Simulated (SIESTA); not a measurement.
Crystal: ZrB.

```
CELL_PARAMETERS angstrom
0.00000 2.32500 2.32500
2.32500 0.00000 2.32500
2.32500 2.32500 0.00000
ATOMIC_POSITIONS crystal
Zr 0.00000 0.00000 0.00000
B 0.50000 0.50000 0.50000
```

Base run:

```yaml
Program: SIESTA 5.4.2
Functional: WC
Potentials_or_basis: PseudoDojo 0.4 standard (PBEsol files)
Basis: DZP (energy shift 0.003 Ry; two zetas on semicore shells)
Grid_cutoff: 800 Ry
Energy_shift: 0.003 Ry
k_mesh: 10 × 10 × 10
Occupations: fermi-dirac, width 0.05 eV
Spin: no spin polarisation
```

Its results: band gap on the k mesh none (metal or under the smearing width); pressure 31.3 GPa.

The run is repeated on the same cell with these changes: functional from WC to PBEsol. What comes out?

Band gap on the k mesh none (metal or under the smearing width); pressure 30.4 GPa.

Caveats: the pressure on the cell as given is tens of GPa; the basis of atomic orbitals isn't converged, which shifts pressures, moduli and gaps; the potentials were made for another functional, which shifts forces and pressure (some runs).

Wall times with 2 atoms in the input: WC band structure, 70 s; PBEsol band structure, 72 s. They ran on one thread of Arm Neoverse V2. The times give a sense of scale, and aren't a controlled comparison. The hosts were shared with other jobs.
